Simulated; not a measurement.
# CH₆NO₃Ta: single points with varied inputs, part 2 of 2

Gaussian basis; the settings change from run to run. Earlier steps stand in the parts before.

## Step 8: SPW92/def2-SVP

Set apart from the defaults: charge -1, multiplicity 2, relativity set to scalar.

Contents of in.yaml:

```yaml
crystal:
  periodic: [false, false, false]
  atoms:
    - {symbol: C, position_ang: [-0.324778, -1.963672, 0.581530]}
    - {symbol: N, position_ang: [-0.097787, -0.622010, 0.185181]}
    - {symbol: Ta, position_ang: [0.185112, 1.051942, -0.309293]}
    - {symbol: O, position_ang: [1.929053, 1.191736, -1.094693]}
    - {symbol: O, position_ang: [-1.145668, 1.564252, -1.591587]}
    - {symbol: O, position_ang: [0.074502, 2.191388, 1.229260]}
    - {symbol: H, position_ang: [0.542672, -2.597886, 0.363427]}
    - {symbol: H, position_ang: [-1.187122, -2.395000, 0.059428]}
    - {symbol: H, position_ang: [-0.522313, -2.035335, 1.657687]}
    - {symbol: H, position_ang: [2.596271, 0.521595, -1.234737]}
    - {symbol: H, position_ang: [-1.873511, 1.063109, -1.956260]}
    - {symbol: H, position_ang: [-0.099434, 1.974678, 2.143955]}
basis:
  gaussian: {orbitals: def2-SVP}
total_charge: -1
magnetization: {spin_polarized: true, initial_magnetization: 1}
hamiltonian: {xc: {name: SPW92}, pseudopotentials: {relativity: scalar}}
output: {forces: true}
```

On the command line:

```bash
$ dft run in.yaml --threads 4 --pin off --events-out ev --progress --plain --max-ram 11315MiB
```

What it wrote, cut to the lines that bear on the results:

```text
Functional definition: SPW92
  name "SPW92"
  cite "Dirac, Proc. Camb. Phil. Soc. 26, 376 (1930) doi:10.1017/S0305004100016108"
  cite "Slater, Phys. Rev. 81, 385 (1951) doi:10.1103/PhysRev.81.385"
  cite "Perdew & Wang, Phys. Rev. B 45, 13244 (1992) doi:10.1103/PhysRevB.45.13244"
[...]
1411 factors; their error is unknown
[...]
mean field -10251.15161348 eV, -376.7228733154 hartree, gradient 2.3e-5 eV, S^2 0.750657; 3 other end points of the search recorded, 0 dependent functions left out
[...]
reference -10251.15167022 eV, -376.7228754003 hartree; 29, 28 occupied and 103, 104 virtual orbitals, 1411 factors
Total energy: -10251.15167022 eV, -376.7228754003 hartree
Relativity: scalar
Atom 0 at    -0.324778    -1.963672     0.581530 Å, force     0.227459     1.344625    -0.397196 eV/Å
Atom 1 at    -0.097787    -0.622010     0.185181 Å, force    -0.161683    -0.955742     0.282319 eV/Å
Atom 2 at     0.185112     1.051942    -0.309293 Å, force    -0.055967    -0.333383     0.098315 eV/Å
Atom 3 at     1.929053     1.191736    -1.094693 Å, force    -0.543142     1.179673    -0.026649 eV/Å
Atom 4 at    -1.145668     1.564252    -1.591587 Å, force     0.784172     1.019124     0.186874 eV/Å
Atom 5 at     0.074502     2.191388     1.229260 Å, force     0.256749     0.748488    -1.030611 eV/Å
Atom 6 at     0.542672    -2.597886     0.363427 Å, force     0.604472    -0.475466    -0.144672 eV/Å
Atom 7 at    -1.187122    -2.395000     0.059428 Å, force    -0.611013    -0.332717    -0.357942 eV/Å
Atom 8 at    -0.522313    -2.035335     1.657687 Å, force    -0.143552    -0.080092     0.764968 eV/Å
Atom 9 at     2.596271     0.521595    -1.234737 Å, force     0.682984    -0.928134    -0.089583 eV/Å
Atom 10 at    -1.873511     1.063109    -1.956260 Å, force    -0.818314    -0.746232    -0.331330 eV/Å
Atom 11 at    -0.099434     1.974678     2.143955 Å, force    -0.222165    -0.440143     1.045509 eV/Å
Dipole moment:    -0.034030    -0.201496     0.059544 e Å
```

Run time: 2.5 s. Hardware: 4 threads of Intel Xeon Platinum 8259CL at 2.50GHz, shared host.

Largest force 1.420 eV/Å, ⟨S²⟩ 0.751.

## Step 9: BHLYP/def2-SVPD

Options: D4 dispersion.

in.yaml, as its differences from that of step 8:

```diff
@@ -16,6 +16,4 @@
 basis:
-  gaussian: {orbitals: def2-SVP}
-total_charge: -1
-magnetization: {spin_polarized: true, initial_magnetization: 1}
-hamiltonian: {xc: {name: SPW92}, pseudopotentials: {relativity: scalar}}
+  gaussian: {orbitals: def2-SVPD}
+hamiltonian: {xc: {name: BHLYP}, dispersion: d4}
 output: {forces: true}
```

The command is unchanged.

What it wrote, cut to the lines that bear on the results:

```text
Functional definition: BHLYP
  name "BHLYP"
  cite "Becke, J. Chem. Phys. 98, 1372 (1993) doi:10.1063/1.464304"
  cite "Becke, Phys. Rev. A 38, 3098 (1988) doi:10.1103/PhysRevA.38.3098"
  cite "Lee, Yang & Parr, Phys. Rev. B 37, 785 (1988) doi:10.1103/PhysRevB.37.785"
[...]
1855 factors; integrals over basis functions are off by at most 1.0e-3 eV
[...]
mean field -10308.68093897 eV, -378.8370370322 hartree, gradient 1.8e-5 eV, S^2 0.000000; 0 other end points of the search recorded, 0 dependent functions left out
[...]
reference -10308.68115748 eV, -378.8370450623 hartree; 28, 28 occupied and 164, 164 virtual orbitals, 1855 factors
Total energy: -10309.00777076 eV, -378.8490478791 hartree
Atom 0 at    -0.324778    -1.963672     0.581530 Å, force    -0.017189    -0.101519     0.029992 eV/Å
Atom 1 at    -0.097787    -0.622010     0.185181 Å, force     0.027104     0.160405    -0.047419 eV/Å
Atom 2 at     0.185112     1.051942    -0.309293 Å, force    -0.032966    -0.196533     0.058122 eV/Å
Atom 3 at     1.929053     1.191736    -1.094693 Å, force     0.384623    -0.333356    -0.092490 eV/Å
Atom 4 at    -1.145668     1.564252    -1.591587 Å, force    -0.403596    -0.237717    -0.219436 eV/Å
Atom 5 at     0.074502     2.191388     1.229260 Å, force    -0.090806    -0.077041     0.503313 eV/Å
Atom 6 at     0.542672    -2.597886     0.363427 Å, force    -0.033819     0.037855     0.005454 eV/Å
Atom 7 at    -1.187122    -2.395000     0.059428 Å, force     0.037547     0.029470     0.018189 eV/Å
Atom 8 at    -0.522313    -2.035335     1.657687 Å, force     0.010238     0.014605    -0.047850 eV/Å
Atom 9 at     2.596271     0.521595    -1.234737 Å, force    -0.160386     0.290214     0.005065 eV/Å
Atom 10 at    -1.873511     1.063109    -1.956260 Å, force     0.213928     0.244975     0.065057 eV/Å
Atom 11 at    -0.099434     1.974678     2.143955 Å, force     0.065321     0.168641    -0.277997 eV/Å
Dipole moment:    -0.087892    -0.520152     0.153629 e Å
```

Run time: 5.5 s. Hardware: 4 threads of Intel Xeon Platinum 8259CL at 2.50GHz, shared host.

Largest force 0.517 eV/Å, dipole 2.64 D.

## Step 10: B2GP-PLYP/def2-mTZVPP

This run has atoms shaken by 0.08 Å.

Contents of in.yaml:

```yaml
crystal:
  periodic: [false, false, false]
  atoms:
    - {symbol: C, position_ang: [-0.355720, -1.915306, 0.757769]}
    - {symbol: N, position_ang: [-0.204094, -0.711244, 0.151461]}
    - {symbol: Ta, position_ang: [0.155592, 0.978846, -0.237052]}
    - {symbol: O, position_ang: [1.911481, 1.323052, -1.104255]}
    - {symbol: O, position_ang: [-1.104524, 1.621287, -1.618161]}
    - {symbol: O, position_ang: [0.020845, 2.125465, 1.181593]}
    - {symbol: H, position_ang: [0.500046, -2.587199, 0.312082]}
    - {symbol: H, position_ang: [-1.128543, -2.248769, 0.110639]}
    - {symbol: H, position_ang: [-0.519226, -1.929086, 1.725365]}
    - {symbol: H, position_ang: [2.491061, 0.594244, -1.210650]}
    - {symbol: H, position_ang: [-1.805518, 1.069463, -2.058942]}
    - {symbol: H, position_ang: [-0.019938, 2.034567, 2.134254]}
basis:
  gaussian: {orbitals: def2-mTZVPP}
hamiltonian: {xc: {name: B2GP-PLYP}}
output: {forces: true}
```

The command is unchanged.

What it wrote, cut to the lines that bear on the results:

```text
Functional definition: B2GP-PLYP
  name "B2GP-PLYP"
  cite "Karton, Tarnopolsky, Lamère, Schatz & Martin, J. Phys. Chem. A 112, 12868 (2008) doi:10.1021/jp801805p"
  cite "Becke, Phys. Rev. A 38, 3098 (1988) doi:10.1103/PhysRevA.38.3098"
  cite "Lee, Yang & Parr, Phys. Rev. B 37, 785 (1988) doi:10.1103/PhysRevB.37.785"
[...]
1762 factors; integrals over basis functions are off by at most 1.3e-3 eV
[...]
mean field -10296.10052978 eV, -378.3747155217 hartree, gradient 4.0e-6 eV, S^2 0.000000; 0 other end points of the search recorded, 0 dependent functions left out
5 core orbitals not correlated: weight in the atoms' cores, before any rotation towards them, 1.000 or more for the frozen orbitals, at most 0.000 for the correlated occupied ones
reference -10296.10066081 eV, -378.3747203373 hartree; 23, 23 occupied and 153, 153 virtual orbitals, 1762 factors
[...]
Atom 2 at     0.155592     0.978846    -0.237052 Å, force     0.098448     0.769265    -4.626378 eV/Å
Atom 3 at     1.911481     1.323052    -1.104255 Å, force    -1.249317     0.251162     0.768991 eV/Å
Atom 4 at    -1.104524     1.621287    -1.618161 Å, force    -0.976981    -1.231308    -0.207124 eV/Å
Atom 5 at     0.020845     2.125465     1.181593 Å, force    -0.195759     1.612267     2.831613 eV/Å
Atom 6 at     0.500046    -2.587199     0.312082 Å, force    -1.127915     0.787966     1.869598 eV/Å
Atom 7 at    -1.128543    -2.248769     0.110639 Å, force    -1.703602    -1.677181     0.618128 eV/Å
Atom 8 at    -0.519226    -1.929086     1.725365 Å, force    -0.670278    -0.290418     4.756182 eV/Å
Atom 9 at     2.491061     0.594244    -1.210650 Å, force     1.096136    -0.922500    -0.325009 eV/Å
Atom 10 at    -1.805518     1.069463    -2.058942 Å, force     1.196788     0.913403     0.795796 eV/Å
Atom 11 at    -0.019938     2.034567     2.134254 Å, force    -0.072883     0.162332     0.058819 eV/Å
Dipole moment:    -0.094037    -0.540614     0.470545 e Å
```

It took 13 s on 4 threads of Intel Xeon Platinum 8259CL at 2.50GHz, shared host; peak memory 0.7 GiB.

Largest force 7.969 eV/Å, dipole 3.47 D.

## Step 11: The runs in one table

| level | charge | multiplicity | geometry | functions | energy (eV) | time |
| --- | --- | --- | --- | --- | --- | --- |
| B97M-V/def2-TZVP | 0 | 1 | scaled | 231 | -10310.579 | 7 s |
| B2GP-PLYP/def2-TZVP | 0 | 1 | scaled | 231 | -10314.320 | 21 s |
| CAM-B3LYP/def2-mTZVP | 0 | 1 | relaxed | 164 | -10321.454 | 3.8 s |
| BHLYP/def2-TZVPD | 0 | 1 | shaken | 291 | -10314.500 | 8.5 s |
| r2SCAN50/def2-TZVPP | 0 | 1 | relaxed | 295 | -10318.070 | 15 s |
| r2SCANh/def2-TZVP | 0 | 1 | relaxed | 231 | -10322.353 | 16 s |
| SPW92/def2-SVP | -1 | 2 | relaxed | 132 | -10251.152 | 2.5 s |
| BHLYP/def2-SVPD | 0 | 1 | relaxed | 192 | -10309.008 | 5.5 s |
| B2GP-PLYP/def2-mTZVPP | 0 | 1 | shaken | 181 | -10310.953 | 13 s |

## Step 12: What came out

This closing draws on all 2 parts.

```
                                         quantity                      value
                                             runs                          9
                                         quickest      SPW92/def2-SVP, 2.5 s
                                          slowest  B2GP-PLYP/def2-TZVP, 21 s
spread of total energies, same state and geometry                    13.3 eV
                  dipole, same state and geometry             2.43 to 2.64 D
```

What this shows: B2GP-PLYP/def2-TZVP took 8 times as long as SPW92/def2-SVP. The jobs differ in tasks and options as well as level. The totals spread over 13 eV; they can't be compared across methods or bases. At the PBE0-D4/def2-TZVP geometry and in the same state, the sound runs without point charges leave forces up to 0.71 eV/Å (r2SCAN50/def2-TZVPP), against 22.2 eV/Å where the atoms were moved. At that geometry and state the dipole changes by 9 % between the lowest and highest value.
